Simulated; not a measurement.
# La²⁺ in [Xe] 5d1: an all-electron calculation

Aim: the levels, the sizes of the orbitals and the parts of the energy of the lanthanum ion La2+.

Method: scalar-relativistic Kohn-Sham, AM05, spin-polarised, spherical densities, point nucleus; open shells are filled with parallel spins first. Code: a radial shooting solver on a logarithmic mesh, Libxc functionals.

### Step 1. The system

```
element       : lanthanum (Z = 57)
charge        : +2
electrons     : 55
configuration : [Xe] 5d1
```

Outer shells as boxes (Hund's rule):

La²⁺
```
[Xe] core
5d [↑ ][  ][  ][  ][  ]
```

### Step 2. Self-consistent calculation

Input:

```text
Z 57
configuration [Xe] 5d1 6s0 4f0
relativity scalar-relativistic
functional am05,am05
spin polarised
nucleus point
c 137.035999084
```

The run is started by

```bash
$ python run_ks.py task.json out
```

The same process makes all the runs of this session.

Q: Predict the outcome of this run.

**Answer**, as computed:

```
                        quantity                   value
                    total energy      -8486.5200 hartree
exchange-correlation share of it                  2.32 %
                            −T/E                  1.0576
          highest occupied level       5d up, -14.944 eV
    most extended occupied level  5d up, <r> = 2.57 bohr
 radius at density 0.001 e/bohr³               3.91 bohr
    maxima of the radial density                       4
         ionisation energy, NIST        19.177 (exp.) eV
```

**Reading.** The radial density shows 4 maxima for 5 occupied principal shells; where shells overlap, one shows as a shoulder or not at all. −T/E is 1.058: with relativity the kinetic term as defined here no longer equals −E. The top level binds by 14.944 eV, 78 % of the NIST ionisation energy of 19.177 eV; the potential of a semilocal functional falls off too fast, so its top eigenvalue is too shallow. Open shells are spherical and high-spin; term and fine-structure splittings are not resolved. Spin-orbit splitting is averaged out at the scalar-relativistic level.

**Sources of the measured values.**

From NIST: ionisation energy of La²⁺ 19.1773 eV.

Time and hardware: the run behind this took 0.26 s (wall time) on one thread (processor not recorded).
